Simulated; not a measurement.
# Mn2N3: a trial structure relaxed, part 2 of 4

The task: take a trial cell of Mn2N3 to zero force and stress.

DFT PBE, scalar-relativistic, plane waves, PAW. The steps go on from the part before.

### Step 3. Rough relaxation on the coarse mesh

input.yaml reads:

```yaml
crystal:
  lattice:
    - [3.8459477, 0.0, 0.0]
    - [0.0, 3.8459477, 0.0]
    - [0.0, 0.0, 3.8459477]
  atoms:
    - { symbol: Mn, position: [0.5, 0.5, 0.5], spin: 4.0 }
    - { symbol: Mn, position: [0.0, 0.0, 0.0], spin: 4.0 }
    - { symbol: "N", position: [0.5, 0.0, 0.0] }
    - { symbol: "N", position: [0.0, 0.5, 0.0] }
    - { symbol: "N", position: [0.0, 0.0, 0.5] }
basis:
  ecutwfc: 420
kpoints:
  mp_grid: { grid: [4, 4, 4] }
hamiltonian:
  xc: pbe
scf:
  occupations: { method: gaussian, width: 0.1 }
  lower_state_search: "off"
output:
  forces: true
  stress: true
  eigenvalues: true
  populations: true
magnetization:
  spin_polarized: true
relax:
  adjacent_minimum: "off"
  f_tol: 0.04
  max_steps: 70
  cell: { stress_tol: 0.4 }
```

On the command line:

```sh
$ dft run input.yaml --threads 1 --pin off --max-ram 2560MiB --backend cpu --events-out ev --progress --plain --runs-dir out
```

Output:

```text
Warning: RAYON_NUM_THREADS=1 ignored (pool sized by the plan → 1); use --threads N
Engine: dft, aarch64-unknown-linux-gnu
Pseudopotentials: kind: paw
Pseudopotential: Mn, paw, valence charge 15, recommended cutoff 420 eV (normal), Mn.paw
Pseudopotential: N, paw, valence charge 5, recommended cutoff 420 eV (normal), N.paw
Functional definition: PBE
  parameter kappa = 0.804
  parameter beta = 0.06672455060314922
  exchange = pbe_x(kappa = kappa, mu = beta*pi^2/3)
  correlation = pbe_c(beta = beta)
Crystal: 5 atoms, lattice volume = 56.887 Å³
Basis set: ecut = 420 eV, 1141 PW (Γ), exchange–correlation on 54×54×54 points (8 copies of the dense FFT grid, shifted against one another)
Bands: 32, of which v1, the nominal top of the filled ones, is band 23 counted from 1 (22 counted from 0)
Symmetry: 48 space group operations
Space group: Pm-3m (ITA 221), of the structure as read, at distance tolerance 3.8e-5 Å
Magnetic group: BNS 221.92 (UNI 1594), of the structure as read, at distance tolerance 3.8e-5 Å
k-points: 10 of 64
Non-local potential: Mn, projectors of the file, l = 0: 3, l = 1: 2, l = 2: 3, l = 3: 1
Non-local potential: N, projectors of the file, l = 0: 2, l = 1: 2, l = 2: 1
PAW form: soft (Blöchl's): semilocal exchange-correlation on the pseudo side does not see the compensation charge
PAW one-centre angular grid: Mn, 590 points (default); XC on 64 Gauss nodes
PAW one-centre angular grid: N, 110 points (default); XC on 64 Gauss nodes
Initial density: superposition of atomic densities (chi_scale 0.1, normalization cell, long waves kept (reshape's long-wave potential 0.01 eV rms))
Starting moments: Σ|m| = 8 μB on 2 of 5 sites
Initial wavefunctions: pseudopotential atomic-orbital guess
Functional: x = pbe(κ = 0.804, μ = 0.2195149727645171), c = pbe(β = 0.06672455060314922)
SCF iter   1: F=—  HF=-8946.292213 eV  |F-HF|=—  |Δ(HF+E_count)|=         —  Δρ=1.67e-1 (↑1.09e-1 ↓1.67e-1)  dr2=3.68e1  dr2_m=2.27e0  M=4.537 μB ∫|m|=6.278 μB  β_m=0.30  ethr=3.10e-3  ⟨swp⟩=4.6  Hψ=2121  notcnv=0
preconditioner: auto → Kerker (q_TF=auto, 2.624 Å⁻¹)  [metal: Δε(μ)=0.048 eV  Ē_g=8.033 eV  σ=0.100 eV  W_gap=0.25  n_scr=18 (ndim 8)  ℏωp=26.5 eV  f_vac=0.000  D(μ)=7.09/eV (n_scr^D=92)]
spin=Collinear: Kerker preconditioning applied to the charge; magnetization (m = ρ↑ − ρ↓) channel mixes plain (no charge-response kernel on spin).
SCF iter   2: F=—  HF=-8945.839339 eV  |F-HF|=—  |Δ(HF+E_count)|=   4.53e-1  Δρ=1.18e-1 (↑1.18e-1 ↓8.98e-2)  dr2=2.11e1  dr2_m=1.53e0  M=5.295 μB ∫|m|=7.203 μB  β_m=0.30  ethr=3.10e-3  ⟨swp⟩=3.5  Hψ=1562  notcnv=0  defer=27
SCF iter   3: F=—  HF=-8944.414917 eV  |F-HF|=—  |Δ(HF+E_count)|=    1.42e0  Δρ=5.84e-2 (↑5.71e-2 ↓5.84e-2)  dr2=8.27e-1  dr2_m=1.56e0  M=5.383 μB ∫|m|=8.350 μB  β_m=0.30  ethr=3.10e-3  ⟨swp⟩=2.8  Hψ=1350  notcnv=0  defer=22
Mixer restart at iter 3: flushing history
spin-set hold released at iteration 3 (the charge has settled, or the pull on large starting moments outlasts its swing): the magnetisation degrees of freedom join the quasi-Newton model from the next iteration; the mixer history was flushed
SCF iter   4: F=—  HF=-8944.596278 eV  |F-HF|=—  |Δ(HF+E_count)|=   1.81e-1  Δρ=4.71e-2 (↑4.45e-2 ↓4.71e-2)  dr2=4.79e-1  dr2_m=1.01e0  M=5.217 μB ∫|m|=8.435 μB  β_m=0.65  ethr=1.84e-3  ⟨swp⟩=2.0  Hψ=906  notcnv=0  defer=25
SCF iter   5: F=—  HF=-8945.356981 eV  |F-HF|=—  |Δ(HF+E_count)|=   7.61e-1  Δρ=9.30e-2 (↑9.30e-2 ↓4.06e-2)  dr2=8.36e0  dr2_m=6.42e-1  M=5.005 μB ∫|m|=8.104 μB  β_m=0.19  ethr=1.06e-3  ⟨swp⟩=3.2  Hψ=1269  notcnv=0  defer=25  recentre
SCF iter   6: F=—  HF=-8944.841022 eV  |F-HF|=—  |Δ(HF+E_count)|=   5.16e-1  Δρ=3.86e-2 (↑1.95e-2 ↓3.86e-2)  dr2=8.11e-1  dr2_m=3.75e-1  M=4.979 μB ∫|m|=8.484 μB  β_m=0.34  ethr=1.06e-3  ⟨swp⟩=2.9  Hψ=1448  notcnv=0  defer=25
SCF iter   7: F=—  HF=-8944.917828 eV  |F-HF|=—  |Δ(HF+E_count)|=   7.68e-2  Δρ=9.79e-3 (↑9.79e-3 ↓8.49e-3)  dr2=4.54e-2  dr2_m=3.26e-2  M=4.642 μB ∫|m|=8.700 μB  β_m=0.41  ethr=1.06e-3  ⟨swp⟩=2.2  Hψ=1014  notcnv=0  defer=25
SCF iter   8: F=—  HF=-8944.926289 eV  |F-HF|=—  |Δ(HF+E_count)|=   8.46e-3  Δρ=6.80e-3 (↑6.80e-3 ↓4.02e-3)  dr2=5.50e-2  dr2_m=8.62e-3  M=4.689 μB ∫|m|=8.738 μB  β_m=0.71  ethr=1.01e-4  ⟨swp⟩=1.5  Hψ=785  notcnv=0  defer=25
SCF iter   9: F=—  HF=-8944.929140 eV  |F-HF|=—  |Δ(HF+E_count)|=   2.85e-3  Δρ=1.97e-3 (↑1.97e-3 ↓1.46e-3)  dr2=2.81e-3  dr2_m=5.94e-4  M=4.642 μB ∫|m|=8.830 μB  β_m=0.70  ethr=1.01e-4  ⟨swp⟩=2.1  Hψ=973  notcnv=0  defer=25
SCF iter  10: F=—  HF=-8944.929637 eV  |F-HF|=—  |Δ(HF+E_count)|=   4.97e-4  Δρ=1.34e-3 (↑9.64e-4 ↓1.34e-3)  dr2=2.15e-3  dr2_m=1.85e-4  M=4.636 μB ∫|m|=8.853 μB  β_m=0.85  ethr=6.23e-6  ⟨swp⟩=1.9  Hψ=882  notcnv=0  defer=25
SCF iter  11: F=—  HF=-8944.929681 eV  |F-HF|=—  |Δ(HF+E_count)|=   4.34e-5  Δρ=7.44e-4 (↑4.11e-4 ↓7.44e-4)  dr2=1.29e-4  dr2_m=1.57e-4  M=4.638 μB ∫|m|=8.859 μB  β_m=0.87  ethr=4.77e-6  ⟨swp⟩=1.1  Hψ=613  notcnv=0  defer=25
SCF iter  12: F=—  HF=-8944.929795 eV  |F-HF|=—  |Δ(HF+E_count)|=   1.14e-4  Δρ=5.39e-4 (↑5.39e-4 ↓1.07e-4)  dr2=1.88e-4  dr2_m=3.05e-5  M=4.638 μB ∫|m|=8.878 μB  β_m=0.93  ethr=2.87e-7  ⟨swp⟩=2.5  Hψ=1052  notcnv=0  defer=25
SCF iter  13: F=—  HF=-8944.929791 eV  |F-HF|=—  |Δ(HF+E_count)|=   4.29e-6  Δρ=1.16e-4 (↑5.62e-5 ↓1.16e-4)  dr2=1.56e-5  dr2_m=5.87e-7  M=4.636 μB ∫|m|=8.881 μB  β_m=0.89  ethr=2.87e-7  ⟨swp⟩=1.5  Hψ=697  notcnv=0  defer=25
SCF iter  14: F=—  HF=-8944.928928 eV  |F-HF|=—  |Δ(HF+E_count)|=   8.63e-4  Δρ=3.37e-5 (↑3.37e-5 ↓2.39e-5)  dr2=7.76e-7  dr2_m=1.09e-7  M=4.637 μB ∫|m|=8.883 μB  β_m=0.89  ethr=3.47e-8  ⟨swp⟩=2.1  Hψ=979  notcnv=0  defer=25
SCF iter  15: F=—  HF=-8944.928928 eV  |F-HF|=—  |Δ(HF+E_count)|=   8.03e-8  Δρ=1.74e-5 (↑1.74e-5 ↓7.69e-6)  dr2=2.07e-7  dr2_m=2.80e-8  M=4.637 μB ∫|m|=8.883 μB  β_m=0.94  ethr=1.72e-9  ⟨swp⟩=2.1  Hψ=798  notcnv=0  defer=25
SCF iter  16: F=—  HF=-8944.928928 eV  |F-HF|=—  |Δ(HF+E_count)|=   4.35e-8  Δρ=1.74e-5 (↑1.74e-5 ↓6.41e-6)  dr2=2.68e-7  dr2_m=2.50e-8  M=4.637 μB ∫|m|=8.883 μB  β_m=0.75  ethr=2.22e-10  ⟨swp⟩=7.7  Hψ=2298  notcnv=0
iter 17 did not close the SCF: its close was put off until two iterations running show no level that it waits for move by more than its bar (scf_convergence_deferred on its scf_iter line)
SCF iter  17: F=-8944.928928 eV  HF=-8944.928928 eV  |F-HF|=1.42e-8  |Δ(HF+E_count)|=   2.25e-8  Δρ=3.54e-6 (↑3.54e-6 ↓2.11e-6)  dr2=1.64e-8  dr2_m=4.75e-10  M=4.637 μB ∫|m|=8.883 μB  β_m=0.74  ethr=2.22e-10  ⟨swp⟩=2.5  Hψ=1937  notcnv=0
SCF iter  18: F=-8944.928928 eV  HF=-8944.928928 eV  |F-HF|=1.13e-9  |Δ(HF+E_count)|=  3.66e-10  Δρ=9.27e-7 (↑9.27e-7 ↓8.17e-7)  dr2=1.54e-9  dr2_m=2.92e-11  M=4.637 μB ∫|m|=8.883 μB  ethr=3.65e-11  ⟨swp⟩=1.8  Hψ=1429  notcnv=0
SCF 1 converged in 18 iterations: F = -8944.928928 eV  dr2 = 1.54e-9
relax step   1: F+E_penalty+E_count = -8944.92892786 eV  Δ(F+E_penalty+E_count) = +0.000e0 eV  max|allowed force component| = 3.939e-29 eV/Å  Δτ_max = 0.0000 Å  P = -14.890 GPa  Ω = 56.887 Å³  (18 SCF iters, dr2 threshold 1.00e-7 eV, accepted)
[... from here on, the SCF cycles and remarks between the steps are left out ...]
relax step   2: F+E_penalty+E_count = -8945.19603538 eV  Δ(F+E_penalty+E_count) = -2.671e-1 eV  max|allowed force component| = 3.040e-29 eV/Å  Δτ_max = 0.0000 Å  P = -7.613 GPa  Ω = 53.314 Å³  energy of the carried Pulay correction = +1.206e-2 eV  (13 SCF iters, dr2 threshold 5.00e-7 eV, accepted)
relax step   3: F+E_penalty+E_count = -8945.26191693 eV  Δ(F+E_penalty+E_count) = -6.588e-2 eV  max|allowed force component| = 8.401e-30 eV/Å  Δτ_max = 0.0000 Å  P = +3.007 GPa  Ω = 50.029 Å³  energy of the carried Pulay correction = +2.387e-2 eV  (12 SCF iters, dr2 threshold 5.00e-7 eV, accepted)
relax step   4: F+E_penalty+E_count = -8945.26619930 eV  Δ(F+E_penalty+E_count) = -4.282e-3 eV  max|allowed force component| = 9.670e-30 eV/Å  Δτ_max = 0.0000 Å  P = -0.245 GPa  Ω = 50.917 Å³  energy of the carried Pulay correction = +2.060e-2 eV  (9 SCF iters, dr2 threshold 5.00e-7 eV, accepted)
relax step   5: F+E_penalty+E_count = -8945.25344408 eV  Δ(F+E_penalty+E_count) = +1.276e-2 eV  max|allowed force component| = 1.837e-29 eV/Å  Δτ_max = 0.0000 Å  P = -0.637 GPa  Ω = 50.917 Å³  stress off target by 6.37e-1 GPa  SCF on the basis re-selected at this cell (its energy is not comparable with the rows above)  (8 SCF iters)
relax step   6: F+E_penalty+E_count = -8945.25444488 eV  Δ(F+E_penalty+E_count) = -1.001e-3 eV  max|allowed force component| = 1.074e-29 eV/Å  Δτ_max = 0.0000 Å  P = -0.007 GPa  Ω = 50.741 Å³  energy of the carried Pulay correction = +6.445e-4 eV  (8 SCF iters, dr2 threshold 5.00e-7 eV, accepted)
relax step   7: F+E_penalty+E_count = -8945.25409273 eV  Δ(F+E_penalty+E_count) = +3.521e-4 eV  max|allowed force component| = 1.237e-29 eV/Å  Δτ_max = 0.0000 Å  P = -0.020 GPa  Ω = 50.741 Å³  stress off target by 1.96e-2 GPa  SCF on the basis re-selected at this cell (its energy is not comparable with the rows above)  (5 SCF iters)
basis re-selected at this cell: Δ(F+E_penalty+E_count) = +3.521e-4 eV, ΔP = -0.012 GPa vs the last step (what re-selecting the basis moved, of the pressure what is left beyond the Pulay correction that the steps carried, after the strain that the cell walked since its last selection, with what the two solves' SCF thresholds leave and, on support functions, any second-order correction that the steps lacked; it is no measure of the basis error at this ecutwfc). This SCF's stress stands 1.96e-2 GPa from its target on what of the cell is left free (relax.cell.stress_tol is 4.00e-1 GPa) and its largest allowed force component is 1.24e-29 eV/Å (relax.f_tol is 4.00e-2 eV/Å): within both
SCF converged after 5 iterations
Magnetization: 4.7205 μB (24.8602 up, 20.1398 down)
Absolute magnetization: 7.7086 μB (∫|ρ↑−ρ↓|, with the PAW one-centre terms)
Spin contamination: 1.1371 ħ² per cell (⟨S²⟩ above its minimum at these occupations)
Per-site moments (μB) at R_I (Å): [(4.21396826328963, 1.0798434109253876), (1.5265606663493612, 0.7635645984849532), (-0.4081125433649051, 0.7635645984849532), (-0.40811254336490543, 0.7635645984849532), (-0.40811254336490566, 0.7635645984849532)]
Free energy (F): -8945.254093 eV
Harris-Foulkes:  -8945.254093 eV  (|F-HF|=8.37e-11)
Internal energy: -8945.237511 eV  (E = F + TS)
E sigma→0 (E₀):  -8945.245802 eV
Entropy (-TS):   -0.016582 eV (-3.316 meV/atom)
Fermi energy:    12.330329 eV
--- Per-component energies (eV) ---
  E_band       = -523.258065
  E_kinetic    = 983.159151
  E_local      = -4648.464610  (includes V_loc(G=0)·N_el)
  E_nonlocal   = 623.552830
  E_hartree    = 1840.168505
  E_xc         = -402.832492
  E_vxc        = -513.742865  (∫ρ·V_xc dr)
  E_paw        = -2978.422456  (= ΣΔE_a)
  E_vpaw       = -648.099749  (= ΣTr[D̂ρ^β])
  E_aug_tail   = 0.000243  (compensation charges beyond the density's cutoff)
  E_ewald      = -4362.398682
  E_smearing   = -0.016582  (= −TS)
  E_closure    = 0.000000  (closes the sum)
  Σ components = -8945.254093   (vs F -8945.254093, Δ=0.00e0)
--- Forces (eV/Å), atoms counted from 1 ---
  atom   1  Mn     0.00000000     0.00000000     0.00000000
  atom   2  Mn    -0.00000000    -0.00000000     0.00000000
  atom   3  N     -0.00000000    -0.00000000     0.00000000
  atom   4  N     -0.00000000    -0.00000000    -0.00000000
  atom   5  N     -0.00000000     0.00000000     0.00000000
  max |Σ_I F_I| component: 1.18e-29 eV/Å
--- Stress (GPa, compression-positive) ---
       -0.019585       0.000000       0.000000
        0.000000      -0.019585      -0.000000
        0.000000      -0.000000      -0.019585
  P = ⅓ Tr σ = -0.0196 GPa (-0.196 kbar)
--- Band table (eV; the first three rows and the last of 20) ---
  k-point 0 ↑: bands = ["-69.8203", "-69.2523", "-38.5487", "-38.5487", "-38.5487", "-37.9837", "-37.9837", "-37.9837", "-4.1320", "-1.0927", "-1.0927", "7.5315", "7.5315", "7.5315", "8.9251", "8.9251", "8.9251", "9.0761", "9.0761", "9.8845", "9.8845", "9.8845", "11.6063", "11.6063", "11.6063", "12.4504", "12.4504", "12.4504", "12.6526", "12.6526", "14.1959", "23.5185"]
[... 3 lines left out ...]
--- Relaxed structure (5 steps of the walk, 5 accepted, 2 SCFs on fresh bases) ---
  F+E_penalty+E_count = -8945.25409273 eV   max|allowed force component| = 1.237e-29 eV/Å   (the final SCF, on the basis selected at the relaxed cell)
  cell:  # Å, volume = 50.7406 Å³
    - [3.702131386593712, -1.5407439555097883e-33, -1.2197556314452493e-33]
    - [-1.2518544638517033e-33, 3.702131386593712, 3.851859888774472e-34]
    - [-1.4123486258839729e-33, 3.851859888774472e-34, 3.702131386593712]
  atoms:
    - { symbol: Mn, position: [0.5, 0.5, 0.5] }
    - { symbol: Mn, position: [-1.6692287521996232e-36, -4.694705866452111e-37, -3.651437896146709e-37] }
    - { symbol: N, position: [0.5, -4.694705866546702e-37, 1.4605751583239615e-36] }
    - { symbol: N, position: [4.173071879984272e-37, 0.5, 9.3894117318263e-37] }
    - { symbol: N, position: [4.173071881341181e-37, -4.694705863966094e-37, 0.5] }
--- Löwdin populations: 5 sites ---
  site symbol       q [e]    m [muB]
     0     Mn     13.7425     4.4709
     1     Mn     14.0542     1.7284
     2      N      5.6739    -0.5089
     3      N      5.6739    -0.5089
     4      N      5.6739    -0.5089
  spilling = 0.004035 (of n_electrons = 45.000000)
```

It took 22 s on 1 thread of Arm Neoverse V1, shared host; peak memory 0.32 GiB.

Step by step:

| step | E - E(step 1) (eV/cell) | largest force component (eV/Å) | pressure (GPa) | volume (Å³) |
| --- | --- | --- | --- | --- |
| 1 | 0.0000 | 0.0000 | -14.89 | 56.89 |
| 2 | -0.2671 | 0.0000 | -7.61 | 53.31 |
| 3 | -0.3330 | 0.0000 | 3.01 | 50.03 |
| 4 | -0.3373 | 0.0000 | -0.25 | 50.92 |
| 5 | -0.3245 | 0.0000 | -0.64 | 50.92 |
| 6 | -0.3255 | 0.0000 | -0.01 | 50.74 |
| 7 | -0.3252 | 0.0000 | -0.02 | 50.74 |

Step 1 is the start. Steps 5, 7 each repeat the geometry before them on a plane-wave basis chosen anew, so the energy can jump there without any move.

|  | before | after | change |
| --- | --- | --- | --- |
| a (Å) | 3.846 | 3.702 | -3.7 % |
| b (Å) | 3.846 | 3.702 | -3.7 % |
| c (Å) | 3.846 | 3.702 | -3.7 % |
| volume (Å³/atom) | 11.38 | 10.15 | -10.8 % |
| shortest distance (Å) | 1.923 | 1.851 | -3.7 % |
| space group (0.01 Å) | Pm-3m | Pm-3m | same |

The run keeps the 48 symmetry operations of the start, so it could not have lowered the symmetry.

Site by site:

| atom | moment in the atom's sphere (μB) | Löwdin electrons |
| --- | --- | --- |
| Mn1 | 4.21 | 13.74 |
| Mn2 | 1.53 | 14.05 |
| N3 | -0.41 | 5.67 |
| N4 | -0.41 | 5.67 |
| N5 | -0.41 | 5.67 |

The Löwdin counts miss 0.18 of the 45 electrons, which the atomic orbitals do not span, so they are no charges.

[end of part 2 of 4]
